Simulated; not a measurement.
# ZrHCl4: what a guessed cell relaxes into

Where does this trial cell of ZrHCl4 go when cell and atoms are let free?

Program: an electronic-structure code. Level of theory: DFT PBE, scalar-relativistic, plane waves, PAW. These are calculated values, not measurements.

## Step 1: The starting structure

Symmetry: F-43m, No. 216, cubic system. The conventional cell has a = 8.343 Å, b = 8.343 Å, c = 8.343 Å, α = 90.00°, β = 90.00°, γ = 90.00°. Zr (site symmetry -43m) is surrounded by 12 Cl at 3.46 Å and 4 H at 3.61 Å. H (site symmetry -43m) is surrounded by 12 Cl at 3.46 Å and 4 Zr at 3.61 Å. Cl (site symmetry 3m) is surrounded by 6 Cl at 2.93 to 2.97 Å and 3 H at 3.46 Å and 3 Zr at 3.46 Å.

Structure file:

```cif
data_structure
_symmetry_space_group_name_H-M 'F-43m'
_symmetry_Int_Tables_number 216
_cell_length_a 8.3431
_cell_length_b 8.3431
_cell_length_c 8.3431
_cell_angle_alpha 90.000
_cell_angle_beta 90.000
_cell_angle_gamma 90.000
_cell_volume 580.74
loop_
_atom_site_label
_atom_site_type_symbol
_atom_site_symmetry_multiplicity
_atom_site_Wyckoff_symbol
_atom_site_fract_x
_atom_site_fract_y
_atom_site_fract_z
_atom_site_occupancy
Zr1 Zr 4 b 0.50000 0.00000 0.00000 1
H1 H 4 d 0.25000 0.25000 0.75000 1
Cl1 Cl 16 e 0.37583 0.37583 0.12417 1
```

Recipe of the guess: species swapped into a database cell of ZrAlFe4 (F-43m, No. 216), with H on the Al sites and Cl on the Fe sites. Lengths come from tabulated atomic sizes and are only a guess.

## Step 2: A first look at the guess

input.yaml reads:

```yaml
crystal:
  lattice:
    - [0.0, 4.17154958, 4.17154958]
    - [4.17154958, 0.0, 4.17154958]
    - [4.17154958, 4.17154958, 0.0]
  atoms:
    - { symbol: Zr, position: [0.5, 0.5, 0.5] }
    - { symbol: H, position: [0.25, 0.25, 0.25] }
    - { symbol: Cl, position: [0.37251449, 0.8758285, 0.8758285] }
    - { symbol: Cl, position: [0.8758285, 0.8758285, 0.37251449] }
    - { symbol: Cl, position: [0.8758285, 0.8758285, 0.8758285] }
    - { symbol: Cl, position: [0.8758285, 0.37251449, 0.8758285] }
basis:
  ecutwfc: 420
kpoints:
  mp_grid: { grid: [4, 4, 4] }
hamiltonian:
  xc: pbe
scf:
  occupations: { method: gaussian, width: 0.1 }
  lower_state_search: "off"
output:
  forces: true
  stress: true
  eigenvalues: true
```

Started as:

```
> dft run input.yaml --threads 1 --pin off --max-ram 2560MiB --backend cpu --events-out ev --progress --plain --runs-dir out
```

Output, shortened:

```text
[...]
SCF converged after 6 iterations
Free energy (F): -8513.582357 eV
[...]
E sigma→0 (E₀):  -8513.563442 eV
Entropy (-TS):   -0.037829 eV (-6.305 meV/atom)
Fermi energy:    3.798456 eV
[...]
--- Forces (eV/Å), atoms counted from 1 ---
  atom   1  Zr     0.00000000    -0.00000000     0.00000000
  atom   2  H     -0.00000000     0.00000000    -0.00000000
  atom   3  Cl    -0.10813243     0.10813243     0.10813243
  atom   4  Cl     0.10813243     0.10813243    -0.10813243
  atom   5  Cl    -0.10813243    -0.10813243    -0.10813243
  atom   6  Cl     0.10813243    -0.10813243     0.10813243
[...]
--- Stress (GPa, compression-positive) ---
       -5.741011      -0.000000       0.000000
        0.000000      -5.741011      -0.000000
        0.000000      -0.000000      -5.741011
  P = ⅓ Tr σ = -5.7410 GPa (-57.410 kbar)
--- Band table (eV; the first three rows and the last of 8) ---
  k-point 0: bands = ["-47.9699", "-25.8022", "-25.8022", "-25.8022", "-11.6556", "-9.9530", "-9.9530", "-9.9530", "-1.6079", "-0.3334", "-0.3334", "-0.3334", "0.3072", "0.3072", "2.7820", "3.1869", "3.1869", "3.1869", "3.9546", "3.9546", "3.9546", "4.2643", "4.2643", "4.2643", "4.5469", [...]
[...]
```

Run time: 2.2 s. Hardware: 1 thread of Arm Neoverse V2, shared host; peak memory 0.33 GiB.

From the probe: pressure -5.7 GPa, largest force 0.19 eV/Å, gap on this mesh none (metal). A cheap, loose relaxation comes first.

## Step 3: Rough relaxation on the coarse mesh

Edit input.yaml of step 2 so:

```diff
@@ -25 +25,6 @@
   eigenvalues: true
+relax:
+  adjacent_minimum: "off"
+  f_tol: 0.04
+  max_steps: 70
+  cell: { stress_tol: 0.4 }
```

Started as:

```
> dft run input.yaml --threads 1 --pin off --max-ram 2560MiB --backend cpu --events-out ev --progress --plain --runs-dir out
```

Output:

```text
Warning: RAYON_NUM_THREADS=1 ignored (pool sized by the plan → 1); use --threads N
Engine: dft, aarch64-unknown-linux-gnu
Pseudopotentials: kind: paw
Pseudopotential: Zr, paw, valence charge 12, recommended cutoff 420 eV (normal), Zr.paw
Pseudopotential: H, paw, valence charge 1, recommended cutoff 420 eV (normal), H.paw
Pseudopotential: Cl, paw, valence charge 7, recommended cutoff 420 eV (normal), Cl.paw
Functional definition: PBE
  parameter kappa = 0.804
  parameter beta = 0.06672455060314922
  exchange = pbe_x(kappa = kappa, mu = beta*pi^2/3)
  correlation = pbe_c(beta = beta)
Crystal: 6 atoms, lattice volume = 145.185 Å³
Basis set: ecut = 420 eV, 2741 PW (Γ), exchange–correlation on 80×80×80 points (8 copies of the dense FFT grid, shifted against one another)
Bands: 27, of which v1, the nominal top of the filled ones, is band 21 counted from 1 (20 counted from 0)
Symmetry: 24 space group operations
Space group: F-43m (ITA 216), of the structure as read, at distance tolerance 5.3e-5 Å
k-points: 8 of 64 (time reversal used)
Non-local potential: Zr, projectors of the file, l = 0: 3, l = 1: 2, l = 2: 2, l = 3: 2
Non-local potential: H, projectors of the file, l = 0: 2, l = 1: 1
Non-local potential: Cl, projectors of the file, l = 0: 2, l = 1: 2, l = 2: 2
PAW form: soft (Blöchl's): semilocal exchange-correlation on the pseudo side does not see the compensation charge
PAW one-centre angular grid: Zr, 590 points (default); XC on 64 Gauss nodes
PAW one-centre angular grid: H, 110 points (default); XC on 64 Gauss nodes
PAW one-centre angular grid: Cl, 110 points (default); XC on 64 Gauss nodes
Initial density: superposition of atomic densities (neutral atoms: chi_scale 0, normalization atom), corrected by the library's trained network
Initial wavefunctions: pseudopotential atomic-orbital guess
Functional: x = pbe(κ = 0.804, μ = 0.2195149727645171), c = pbe(β = 0.06672455060314922)
SCF iter   1: F=—  HF=-8513.578089 eV  |F-HF|=—  |Δ(HF+E_count)|=         —  Δρ=2.68e-3  dr2=6.22e-3  ethr=1.77e-3  ⟨swp⟩=6.4  Hψ=790  notcnv=0
preconditioner: auto → Resta (q_TF=auto, 2.210 Å⁻¹)  ε∞=9.8  [insulator: Δε(μ)=0.127 eV  Ē_g=5.976 eV  σ=0.100 eV  W_gap=0.62  n_scr=26 (ndim 8)  ℏωp=17.7 eV  f_vac=0.000  D(μ)=7.57/eV (n_scr^D=64)  ε∞_Penn≈9.8]
SCF iter   2: F=—  HF=-8513.580876 eV  |F-HF|=—  |Δ(HF+E_count)|=   2.79e-3  Δρ=1.58e-3  dr2=2.33e-3  ethr=1.52e-5  ⟨swp⟩=2.2  Hψ=424  notcnv=0
SCF iter   3: F=—  HF=-8513.582246 eV  |F-HF|=—  |Δ(HF+E_count)|=   1.37e-3  Δρ=4.63e-4  dr2=3.73e-4  ethr=5.68e-6  ⟨swp⟩=2.0  Hψ=298  notcnv=0
SCF iter   4: F=—  HF=-8513.582354 eV  |F-HF|=—  |Δ(HF+E_count)|=   1.08e-4  Δρ=9.68e-5  dr2=2.97e-5  ethr=9.10e-7  ⟨swp⟩=2.4  Hψ=339  notcnv=0
SCF iter   5: F=—  HF=-8513.582356 eV  |F-HF|=—  |Δ(HF+E_count)|=   2.39e-6  Δρ=2.41e-5  dr2=8.90e-7  ethr=7.24e-8  ⟨swp⟩=1.0  Hψ=215  notcnv=0
SCF iter   6: F=-8513.582357 eV  HF=-8513.582357 eV  |F-HF|=2.25e-8  |Δ(HF+E_count)|=   4.63e-7  Δρ=6.58e-6  dr2=5.93e-8  ethr=2.44e-10  ⟨swp⟩=5.2  Hψ=900  notcnv=0
SCF 1 converged in 6 iterations: F = -8513.582357 eV  dr2 = 5.93e-8
relax step   1: F+E_penalty+E_count = -8513.58235668 eV  Δ(F+E_penalty+E_count) = +0.000e0 eV  max|allowed force component| = 1.081e-1 eV/Å  Δτ_max = 0.0000 Å  P = -5.741 GPa  Ω = 145.185 Å³  (6 SCF iters, dr2 threshold 1.00e-7 eV, accepted)
Crystal: 6 atoms, lattice volume = 124.970 Å³
Basis set: ecut = 420 eV, 2421 PW (Γ), exchange–correlation on 80×80×80 points (8 copies of the dense FFT grid, shifted against one another)
Initial density: handed on by an earlier stage of this run
Initial wavefunctions: those handed on with the density
SCF iter   1: F=—  HF=-8514.353795 eV  |F-HF|=—  |Δ(HF+E_count)|=         —  Δρ=3.28e-2  dr2=4.68e0  ethr=3.10e-3  ⟨swp⟩=5.1  Hψ=824  notcnv=0
preconditioner: auto → Kerker (q_TF=auto, 2.266 Å⁻¹)  [metal: Δε(μ)=0.029 eV  Ē_g=6.392 eV  σ=0.100 eV  W_gap=0.16  n_scr=26 (ndim 8)  ℏωp=19.1 eV  f_vac=0.000  D(μ)=14.00/eV (n_scr^D=180)]
SCF iter   2: F=—  HF=-8514.165109 eV  |F-HF|=—  |Δ(HF+E_count)|=   1.89e-1  Δρ=1.55e-2  dr2=1.08e0  ethr=3.10e-3  ⟨swp⟩=1.0  Hψ=280  notcnv=0
SCF iter   3: F=—  HF=-8514.102950 eV  |F-HF|=—  |Δ(HF+E_count)|=   6.22e-2  Δρ=4.33e-3  dr2=8.01e-2  ethr=2.62e-3  ⟨swp⟩=1.0  Hψ=214  notcnv=0
SCF iter   4: F=—  HF=-8514.099405 eV  |F-HF|=—  |Δ(HF+E_count)|=   3.55e-3  Δρ=1.15e-3  dr2=3.79e-3  ethr=1.95e-4  ⟨swp⟩=1.0  Hψ=256  notcnv=0  defer=2
SCF iter   5: F=—  HF=-8514.099531 eV  |F-HF|=—  |Δ(HF+E_count)|=   1.26e-4  Δρ=3.19e-4  dr2=1.78e-4  ethr=9.24e-6  ⟨swp⟩=1.0  Hψ=213  notcnv=0  defer=2
SCF iter   6: F=—  HF=-8514.099559 eV  |F-HF|=—  |Δ(HF+E_count)|=   2.81e-5  Δρ=1.00e-4  dr2=3.65e-5  ethr=4.35e-7  ⟨swp⟩=3.0  Hψ=374  notcnv=0  defer=2
SCF iter   7: F=—  HF=-8514.099558 eV  |F-HF|=—  |Δ(HF+E_count)|=   5.61e-7  Δρ=4.45e-5  dr2=6.70e-6  ethr=8.91e-8  ⟨swp⟩=1.0  Hψ=213  notcnv=0  defer=2
SCF iter   8: F=-8514.099557 eV  HF=-8514.099558 eV  |F-HF|=4.27e-7  |Δ(HF+E_count)|=   2.84e-7  Δρ=1.31e-5  dr2=5.07e-7  ethr=1.46e-9  ⟨swp⟩=4.5  Hψ=770  notcnv=0
SCF 2 converged in 8 iterations: F = -8514.099557 eV  dr2 = 5.07e-7
relax step   2: F+E_penalty+E_count = -8514.09955749 eV  Δ(F+E_penalty+E_count) = -5.172e-1 eV  max|allowed force component| = 1.199e-1 eV/Å  Δτ_max = 0.0229 Å  P = -1.738 GPa  Ω = 124.970 Å³  energy of the carried Pulay correction = +1.751e-3 eV  (8 SCF iters, dr2 threshold 6.00e-7 eV, accepted)
Crystal: 6 atoms, lattice volume = 116.439 Å³
Basis set: ecut = 420 eV, 2229 PW (Γ), exchange–correlation on 80×80×80 points (8 copies of the dense FFT grid, shifted against one another)
iter 1 solved again at ethr=2.52e-3 eV; its pass at ethr=3.10e-3 eV (dr2=1.03e0 eV) is discarded
SCF iter   1: F=—  HF=-8514.163345 eV  |F-HF|=—  |Δ(HF+E_count)|=         —  Δρ=1.63e-2  dr2=1.06e0  ethr=2.52e-3  ⟨swp⟩=1.0  Hψ=1065  notcnv=0
preconditioner: auto → Kerker (q_TF=auto, 2.293 Å⁻¹)  [metal: Δε(μ)=0.093 eV  Ē_g=6.912 eV  σ=0.100 eV  W_gap=0.44  n_scr=14 (ndim 8)  ℏωp=19.8 eV  f_vac=0.000  D(μ)=5.86/eV (n_scr^D=58)]
SCF iter   2: F=—  HF=-8514.110536 eV  |F-HF|=—  |Δ(HF+E_count)|=   5.28e-2  Δρ=8.33e-3  dr2=2.95e-1  ethr=2.52e-3  ⟨swp⟩=1.0  Hψ=216  notcnv=0
preconditioner: auto → none  [insulator: Δε(μ)=0.172 eV  Ē_g=6.980 eV  σ=0.100 eV  W_gap=0.75  n_scr=14 (ndim 8)  ℏωp=19.8 eV  f_vac=0.000  D(μ)=3.56/eV (n_scr^D=26)  ε∞_Penn≈9.0]
SCF iter   3: F=—  HF=-8514.087437 eV  |F-HF|=—  |Δ(HF+E_count)|=   2.31e-2  Δρ=2.19e-3  dr2=1.76e-2  ethr=7.19e-4  ⟨swp⟩=1.0  Hψ=216  notcnv=0
SCF iter   4: F=—  HF=-8514.086788 eV  |F-HF|=—  |Δ(HF+E_count)|=   6.49e-4  Δρ=8.88e-4  dr2=2.46e-3  ethr=4.30e-5  ⟨swp⟩=1.0  Hψ=248  notcnv=0
SCF iter   5: F=—  HF=-8514.086544 eV  |F-HF|=—  |Δ(HF+E_count)|=   2.43e-4  Δρ=3.74e-4  dr2=3.39e-4  ethr=6.00e-6  ⟨swp⟩=2.4  Hψ=287  notcnv=0
SCF iter   6: F=—  HF=-8514.086578 eV  |F-HF|=—  |Δ(HF+E_count)|=   3.35e-5  Δρ=8.32e-5  dr2=2.30e-5  ethr=8.28e-7  ⟨swp⟩=2.0  Hψ=361  notcnv=0
SCF iter   7: F=—  HF=-8514.086575 eV  |F-HF|=—  |Δ(HF+E_count)|=   2.26e-6  Δρ=2.80e-5  dr2=2.68e-6  ethr=5.61e-8  ⟨swp⟩=1.1  Hψ=214  notcnv=0
SCF iter   8: F=-8514.086575 eV  HF=-8514.086575 eV  |F-HF|=5.70e-9  |Δ(HF+E_count)|=   1.10e-7  Δρ=2.82e-6  dr2=1.16e-8  ethr=1.46e-9  ⟨swp⟩=5.6  Hψ=774  notcnv=0
SCF 3 converged in 8 iterations: F = -8514.086575 eV  dr2 = 1.16e-8
relax step   3: F+E_penalty+E_count = -8514.08657530 eV  Δ(F+E_penalty+E_count) = +1.298e-2 eV  max|allowed force component| = 3.622e-1 eV/Å  Δτ_max = 0.0395 Å  P = +1.508 GPa  Ω = 116.439 Å³  energy of the carried Pulay correction = +2.572e-3 eV  (8 SCF iters, dr2 threshold 6.00e-7 eV, rejected (line search))
Crystal: 6 atoms, lattice volume = 120.654 Å³
Basis set: ecut = 420 eV, 2397 PW (Γ), exchange–correlation on 80×80×80 points (8 copies of the dense FFT grid, shifted against one another)
iter 1 solved again at ethr=4.81e-4 eV; its pass at ethr=3.10e-3 eV (dr2=1.97e-1 eV) is discarded
SCF iter   1: F=—  HF=-8514.153604 eV  |F-HF|=—  |Δ(HF+E_count)|=         —  Δρ=6.67e-3  dr2=1.92e-1  ethr=4.81e-4  ⟨swp⟩=1.0  Hψ=1058  notcnv=0
preconditioner: auto → Resta (q_TF=auto, 2.279 Å⁻¹)  ε∞=8.7  [insulator: Δε(μ)=0.143 eV  Ē_g=6.983 eV  σ=0.100 eV  W_gap=0.69  n_scr=26 (ndim 8)  ℏωp=19.4 eV  f_vac=0.000  D(μ)=5.00/eV (n_scr^D=50)  ε∞_Penn≈8.7]
SCF iter   2: F=—  HF=-8514.137867 eV  |F-HF|=—  |Δ(HF+E_count)|=   1.57e-2  Δρ=3.34e-3  dr2=5.01e-2  ethr=4.68e-4  ⟨swp⟩=1.0  Hψ=216  notcnv=0
SCF iter   3: F=—  HF=-8514.132547 eV  |F-HF|=—  |Δ(HF+E_count)|=   5.32e-3  Δρ=5.70e-4  dr2=4.75e-4  ethr=1.22e-4  ⟨swp⟩=1.0  Hψ=216  notcnv=0
SCF iter   4: F=—  HF=-8514.132717 eV  |F-HF|=—  |Δ(HF+E_count)|=   1.71e-4  Δρ=2.29e-4  dr2=1.83e-4  ethr=1.16e-6  ⟨swp⟩=2.1  Hψ=302  notcnv=0
SCF iter   5: F=—  HF=-8514.132714 eV  |F-HF|=—  |Δ(HF+E_count)|=   3.65e-6  Δρ=5.14e-5  dr2=7.35e-6  ethr=4.46e-7  ⟨swp⟩=1.0  Hψ=216  notcnv=0
SCF iter   6: F=—  HF=-8514.132715 eV  |F-HF|=—  |Δ(HF+E_count)|=   9.47e-7  Δρ=1.46e-5  dr2=5.80e-7  ethr=1.79e-8  ⟨swp⟩=2.8  Hψ=318  notcnv=0
SCF iter   7: F=—  HF=-8514.132707 eV  |F-HF|=—  |Δ(HF+E_count)|=   7.63e-6  Δρ=3.46e-6  dr2=2.17e-8  ethr=1.41e-9  ⟨swp⟩=1.0  Hψ=216  notcnv=0
SCF iter   8: F=-8514.132707 eV  HF=-8514.132707 eV  |F-HF|=2.36e-11  |Δ(HF+E_count)|=   3.40e-9  Δρ=5.43e-7  dr2=4.59e-10  ethr=9.37e-12  ⟨swp⟩=4.0  Hψ=735  notcnv=0
SCF 4 converged in 8 iterations: F = -8514.132707 eV  dr2 = 4.59e-10
relax step   4: F+E_penalty+E_count = -8514.13270705 eV  Δ(F+E_penalty+E_count) = -3.315e-2 eV  max|allowed force component| = 9.380e-3 eV/Å  Δτ_max = 0.0107 Å  P = -0.295 GPa  Ω = 120.654 Å³  energy of the carried Pulay correction = +2.159e-3 eV  (8 SCF iters, accepted)
Initial wavefunctions: pseudopotential atomic-orbital guess (no wavefunctions were taken with the density)
iter 1 solved again at ethr=1.28e-8 eV; its pass at ethr=3.10e-3 eV (dr2=5.26e-6 eV) is discarded
SCF iter   1: F=—  HF=-8514.131189 eV  |F-HF|=—  |Δ(HF+E_count)|=         —  Δρ=1.34e-4  dr2=3.84e-6  ethr=1.28e-8  ⟨swp⟩=4.4  Hψ=1639  notcnv=0
preconditioner: auto → Resta (q_TF=auto, 2.279 Å⁻¹)  ε∞=9.0  [insulator: Δε(μ)=0.179 eV  Ē_g=6.883 eV  σ=0.100 eV  W_gap=0.79  n_scr=26 (ndim 8)  ℏωp=19.4 eV  f_vac=0.000  D(μ)=4.19/eV (n_scr^D=26)  ε∞_Penn≈9.0]
SCF iter   2: F=—  HF=-8514.131198 eV  |F-HF|=—  |Δ(HF+E_count)|=   9.54e-6  Δρ=6.90e-5  dr2=7.85e-7  ethr=9.36e-9  ⟨swp⟩=2.0  Hψ=229  notcnv=0
SCF iter   3: F=—  HF=-8514.131204 eV  |F-HF|=—  |Δ(HF+E_count)|=   6.19e-6  Δρ=4.78e-6  dr2=1.15e-8  ethr=1.91e-9  ⟨swp⟩=2.1  Hψ=300  notcnv=0
iter 4 did not close the SCF: its close was put off for the readings that it lacked (scf_convergence_deferred on its scf_iter line)
SCF iter   4: F=-8514.131204 eV  HF=-8514.131204 eV  |F-HF|=3.27e-10  |Δ(HF+E_count)|=   3.61e-8  Δρ=6.38e-7  dr2=5.31e-10  ethr=2.80e-11  ⟨swp⟩=2.1  Hψ=291  notcnv=0
iter 5 did not close the SCF: its close was put off for the readings that it lacked (scf_convergence_deferred on its scf_iter line)
SCF iter   5: F=-8514.131204 eV  HF=-8514.131204 eV  |F-HF|=1.82e-11  |Δ(HF+E_count)|=  4.77e-10  Δρ=1.65e-7  dr2=2.63e-11  ethr=1.30e-12  ⟨swp⟩=2.1  Hψ=292  notcnv=0
SCF iter   6: F=-8514.131204 eV  HF=-8514.131204 eV  |F-HF|=0.00e0  |Δ(HF+E_count)|=  3.09e-11  Δρ=2.79e-8  dr2=7.44e-13  ethr=1.00e-12  ⟨swp⟩=2.0  Hψ=519  notcnv=0
SCF 5 converged in 6 iterations: F = -8514.131204 eV  dr2 = 7.44e-13
relax step   5: F+E_penalty+E_count = -8514.13120437 eV  Δ(F+E_penalty+E_count) = +1.503e-3 eV  max|allowed force component| = 9.355e-3 eV/Å  Δτ_max = 0.0000 Å  P = -0.303 GPa  Ω = 120.654 Å³  stress off target by 3.03e-1 GPa  SCF on the basis re-selected at this cell (its energy is not comparable with the rows above)  (6 SCF iters)
basis re-selected at this cell: Δ(F+E_penalty+E_count) = +1.503e-3 eV, ΔP = -0.008 GPa vs the last step (what re-selecting the basis moved, of the pressure what is left beyond the Pulay correction that the steps carried, after the strain that the cell walked since its last selection, with what the two solves' SCF thresholds leave and, on support functions, any second-order correction that the steps lacked; it is no measure of the basis error at this ecutwfc). This SCF's stress stands 3.03e-1 GPa from its target on what of the cell is left free (relax.cell.stress_tol is 4.00e-1 GPa) and its largest allowed force component is 9.35e-3 eV/Å (relax.f_tol is 4.00e-2 eV/Å): within both
SCF converged after 6 iterations
Free energy (F): -8514.131204 eV
Harris-Foulkes:  -8514.131204 eV  (|F-HF|=0.00e0)
Internal energy: -8514.110251 eV  (E = F + TS)
E sigma→0 (E₀):  -8514.120728 eV
Entropy (-TS):   -0.020953 eV (-3.492 meV/atom)
Fermi energy:    6.076178 eV
--- Per-component energies (eV) ---
  E_band       = -226.042145
  E_kinetic    = 979.153277
  E_local      = -1712.607711  (includes V_loc(G=0)·N_el)
  E_nonlocal   = 196.317745
  E_hartree    = 529.524282
  E_xc         = -592.833795
  E_vxc        = -682.385334  (∫ρ·V_xc dr)
  E_paw        = -5589.361760  (= ΣΔE_a)
  E_vpaw       = -65.568138  (= ΣTr[D̂ρ^β])
  E_aug_tail   = -0.000536  (compensation charges beyond the density's cutoff)
  E_ewald      = -2324.301752
  E_smearing   = -0.020953  (= −TS)
  E_closure    = 0.000000  (closes the sum)
  Σ components = -8514.131204   (vs F -8514.131204, Δ=0.00e0)
--- Forces (eV/Å), atoms counted from 1 ---
  atom   1  Zr     0.00000000    -0.00000000    -0.00000000
  atom   2  H      0.00000000     0.00000000     0.00000000
  atom   3  Cl     0.00935462    -0.00935462    -0.00935462
  atom   4  Cl    -0.00935462    -0.00935462     0.00935462
  atom   5  Cl     0.00935462     0.00935462     0.00935462
  atom   6  Cl    -0.00935462     0.00935462    -0.00935462
  max |Σ_I F_I| component: 3.47e-17 eV/Å
--- Stress (GPa, compression-positive) ---
       -0.302702       0.000000       0.000000
        0.000000      -0.302702      -0.000000
        0.000000      -0.000000      -0.302702
  P = ⅓ Tr σ = -0.3027 GPa (-3.027 kbar)
--- Band table (eV; the first three rows and the last of 8) ---
  k-point 0: bands = ["-45.6006", "-23.4370", "-23.4370", "-23.4370", "-10.7145", "-8.2004", "-8.2004", "-8.2004", "-0.9422", "0.7245", "0.7245", "0.7245", "1.5537", "1.5537", "4.6218", "5.3659", "5.3659", "5.3659", "6.2825", "6.2825", "6.2825", "6.7369", "6.7369", "6.7369", "7.1156", "7.1156", "8.9162"]
  k-point 1: bands = ["-45.6006", "-23.4380", "-23.4371", "-23.4371", "-10.5085", "-8.5942", "-8.2187", "-8.2187", "-0.4160", "0.8626", "0.9728", "0.9728", "1.8052", "1.8052", "4.4628", "4.4628", "4.7294", "5.3781", "5.5064", "6.2080", "6.2080", "6.3413", "6.6369", "6.6369", "7.1273", "7.1273", "8.5832"]
  k-point 2: bands = ["-45.6006", "-23.4390", "-23.4372", "-23.4372", "-10.1961", "-9.0755", "-8.2369", "-8.2369", "-0.1445", "1.1792", "1.1792", "1.8952", "2.6195", "2.6195", "3.1479", "3.1479", "3.2636", "5.0806", "5.3904", "5.9815", "5.9815", "6.8451", "6.8451", "6.9523", "6.9523", "6.9603", "8.4721"]
  k-point 7: bands = ["-45.6006", "-23.4385", "-23.4380", "-23.4377", "-9.7058", "-9.6215", "-8.2803", "-8.2661", "1.1003", "1.1055", "1.1546", "1.3396", "2.6083", "2.6983", "2.8976", "3.0617", "4.2097", "4.4914", "5.2665", "5.3527", "5.8249", "6.2883", "6.4233", "6.6508", "7.0189", "7.2740", "9.3836"]
--- Relaxed structure (4 steps of the walk, 3 accepted, 1 SCFs on fresh bases) ---
  F+E_penalty+E_count = -8514.13120437 eV   max|allowed force component| = 9.355e-3 eV/Å   (the final SCF, on the basis selected at the relaxed cell)
  cell:  # Å, volume = 120.6541 Å³
    - [-9.410391525314948e-35, 3.9219678500522703, 3.9219678500522703]
    - [3.9219678500522703, 9.210730951721917e-34, 3.9219678500522703]
    - [3.9219678500522703, 3.9219678500522703, 3.908060290530955e-36]
  atoms:
    - { symbol: Zr, position: [0.5, 0.5, 0.5] }
    - { symbol: H, position: [0.25, 0.25, 0.25] }
    - { symbol: Cl, position: [0.37506005652216046, 0.8749799811592798, 0.8749799811592799] }
    - { symbol: Cl, position: [0.8749799811592798, 0.8749799811592798, 0.37506005652216046] }
    - { symbol: Cl, position: [0.8749799811592798, 0.8749799811592798, 0.8749799811592798] }
    - { symbol: Cl, position: [0.8749799811592798, 0.37506005652216046, 0.8749799811592799] }
```

Wall time 13 s (1 thread of Arm Neoverse V2, shared host); peak memory 0.35 GiB.

Step by step:

```csv
step,energy from step 1 (eV/cell),largest force component (eV/Å),pressure (GPa),volume (Å³)
1,0.0000,0.1081,-5.74,145.19
2,-0.5172,0.1199,-1.74,124.97
3,-0.5042,0.3622,1.51,116.44
4,-0.5504,0.0094,-0.29,120.65
5,-0.5488,0.0094,-0.30,120.65
```

Step 1 is the start. Step 5 repeats the geometry before it on a plane-wave basis chosen anew for that cell, so its energy need not be comparable with the rows above. Step 3 was tried and not accepted.

Lengths and angles in the start's conventional setting:

|  | before | after | change |
| --- | --- | --- | --- |
| a (Å) | 8.343 | 7.844 | -6.0 % |
| b (Å) | 8.343 | 7.844 | -6.0 % |
| c (Å) | 8.343 | 7.844 | -6.0 % |
| volume (Å³/atom) | 24.20 | 20.11 | -16.9 % |
| shortest distance (Å) | 2.930 | 2.773 | -5.4 % |
| space group (0.01 Å) | F-43m | F-43m | same |

The run keeps the 24 symmetry operations of the start, so it could not have lowered the symmetry.

(Part 1 of 2 ends here.)
